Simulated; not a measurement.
**LiWN2 (R3m): test of the smearing width in Python**

Wanted for LiWN2 (R3m): a test of the smearing width.

All numbers are computed with an electronic-structure code through its Python package. Level of theory: DFT PBEsol+U, plane waves, PAW.

## Step 1: The structure

It takes space group R3m (No. 160, trigonal). The conventional cell has a = 2.961 Å, b = 2.961 Å, c = 16.210 Å, α = 90.00°, β = 90.00°, γ = 120.00°. Li (site symmetry 3m) is surrounded by 6 N at 2.19 to 2.36 Å. W (site symmetry 3m) is surrounded by 6 N at 2.09 to 2.10 Å. N (site symmetry 3m) is surrounded by 3 W at 2.09 Å and 3 Li at 2.36 Å. Around N (site symmetry 3m) lie 3 W at 2.10 Å and 3 Li at 2.19 Å.

The script reads liwn2.xyz:

```xyz
4
Lattice="1.4804461 0.85473596 5.40335092 -1.4804461 0.85473596 5.40335092 0.0 -1.70947191 5.40335092" Properties=species:S:1:pos:R:3 pbc="T T T"
Li   -0.00000000   -0.00000000    2.77037907
W    -0.00000000   -0.00000000   16.15633265
N     0.00000000   -0.00000000    6.54762935
N     0.00000000   -0.00000000    9.53935669
```

## Step 2: The code

File liwn2_smear.py:

```python
"""Smearing width test for LiWN2."""

import warnings

import dft as az
import matplotlib.pyplot as plt


def main() -> None:
    warnings.simplefilter("ignore", az.DeckWarning)

    liwn2 = az.Crystal.from_extxyz("liwn2.xyz")

    calculation = (
        liwn2.calculation()
        .functional(az.Functional.PBESOL)
        .kpoints(9, 9, 9, center="monkhorst-pack")
        .hubbard("W", "d", u_eff=4.5)
        .scf(max_iterations=80)
        .stress()
    )

    rows = []
    for value in [0.5, 0.3, 0.2, 0.1]:
        report = calculation.occupations("fermi_dirac", width=value).run(threads=1, pin="off").report
        rows.append((value, report["free_energy_ev"] / len(report["lattice"]["sites"]), report["n_iterations"], sum(report["stress_gpa"][i][i] for i in range(3)) / 3, report["n_kpoints"]))

    print("  width (eV)   F/atom (eV)    iterations       P (GPa)      k-points")
    for row in rows:
        print(f"{str(row[0]):>12s}  {row[1]:12.5f}  {row[2]:12d}  {row[3]:12.3f}  {row[4]:12d}")

    # differences from the last row
    for row in rows[:-1]:
        shift = 1000 * (row[1] - rows[-1][1])
        print(f"{row[0]}: {shift:+.2f} meV/atom" + ("  (within 2 meV)" if abs(shift) < 2 else ""))
    plt.figure(figsize=(4.5, 3))
    plt.plot([str(row[0]) for row in rows], [1000 * (row[1] - rows[-1][1]) for row in rows], "o-")
    plt.xlabel("width (eV)")
    plt.ylabel("F - F(last) (meV/atom)")
    plt.tight_layout()
    plt.savefig("smear.png", dpi=100)


if __name__ == "__main__":
    main()
```

## Step 3: The input behind the calls

The engine receives this input (first run):

```yaml
crystal:
  lattice:
    - [1.4804461, 0.85473596, 5.40335092]
    - [-1.4804461, 0.85473596, 5.40335092]
    - [0.0, -1.70947191, 5.40335092]
  atoms:
    - { symbol: Li, position: [0.1709049998550395, 0.1709049998550395, 0.17090500085479268] }
    - { symbol: W, position: [0.9966859983555318, 0.9966859983555318, 0.9966860041859055] }
    - { symbol: "N", position: [0.40392399914882493, 0.40392399914882493, 0.4039240015116833] }
    - { symbol: "N", position: [0.5884839989502303, 0.5884839989502303, 0.5884840023927204] }
kpoints:
  mp_grid:
    grid: [9, 9, 9]
    shift: [0.0, 0.0, 0.0]
hamiltonian:
  xc: pbesol
  hubbard:
    - { species: W, l: d, u_eff: 4.5 }
scf:
  max_iter: 80
  occupations:
    method: fermi_dirac
    width: 0.5
output:
  stress: true
```

## Step 4: Running it

The run is started by

```sh
> python liwn2_smear.py
```

Standard output:

```text
  width (eV)   F/atom (eV)    iterations       P (GPa)      k-points
         0.5   -2803.46268            10        -5.703            85
         0.3   -2803.38518            10        -6.877            85
         0.2   -2803.35870            10        -7.216            85
         0.1   -2803.34107            10        -7.475            85
0.5: -121.61 meV/atom
0.3: -44.12 meV/atom
0.2: -17.63 meV/atom
```

Wall time 47 s (1 thread of Arm Neoverse V1, shared host); peak memory 0.5 GiB.

## Step 5: What changed from run to run

The engine's inputs for the other runs:

Run 2, against run 1:

```diff
@@ -23 +23 @@
-    width: 0.5
+    width: 0.3
```

Run 3, against run 1:

```diff
@@ -23 +23 @@
-    width: 0.5
+    width: 0.2
```

Run 4, against run 1:

```diff
@@ -23 +23 @@
-    width: 0.5
+    width: 0.1
```

## Step 6: Run by run

The 4 runs, in the order started:

| run | width (eV) | energy from run 4 (meV/atom) | the same at zero width (meV/atom) | pressure (GPa) | SCF cycles | CPU time (s) |
| --- | --- | --- | --- | --- | --- | --- |
| 1 | 0.5 | -121.61 | -9.00 | -5.70 | 10 | 12 |
| 2 | 0.3 | -44.12 | -4.71 | -6.88 | 10 | 11 |
| 3 | 0.2 | -17.63 | -1.64 | -7.22 | 10 | 11 |
| 4 | 0.1 | 0.00 | 0.00 | -7.47 | 10 | 10 |

Energies are free energies F = E - TS of the smeared occupations. 

## Step 7: Summary of results

```
                              quantity            value
                         runs compared                4
       last run but one, from the last  -17.63 meV/atom
within 5 meV/atom of the last run from   no earlier run
```

In words: Runs 1, 2, 3, 4: each has settings that are off on purpose, so what rests on them isn't a property of the system. Going from 0.1 to 0.5 eV changes F by -121.6 meV an atom. With this scheme F falls roughly as the square of the width; the report's estimate for zero width (energy_sigma0_ev) moves by only -9.0 meV. The pressure moves from -7.47 to -5.70 GPa. Reading the output:
- Spin is left out of this run.
- U, its shell and the double counting are chosen to explore, and aren't derived for this compound.
- The mesh is modest for a metal, so energies can be off by several to tens of meV an atom and pressures by half a GPa or more; differences at equal mesh fare better.
- A Fermi-Dirac width this large means warm electrons, whose thermal share enters the free energy.
- A Hubbard U without spin forces both spins into the same orbitals, which can open a gap or pick a state that a spin-polarised run wouldn't.
- The narrowest width needs the finest mesh, so the last row is no converged reference.
- Pressure is positive in compression.
- Spin-orbit coupling, which matters for elements this heavy, is left out.
- The structure comes from a database of computed cells and needn't be a stable or known phase.
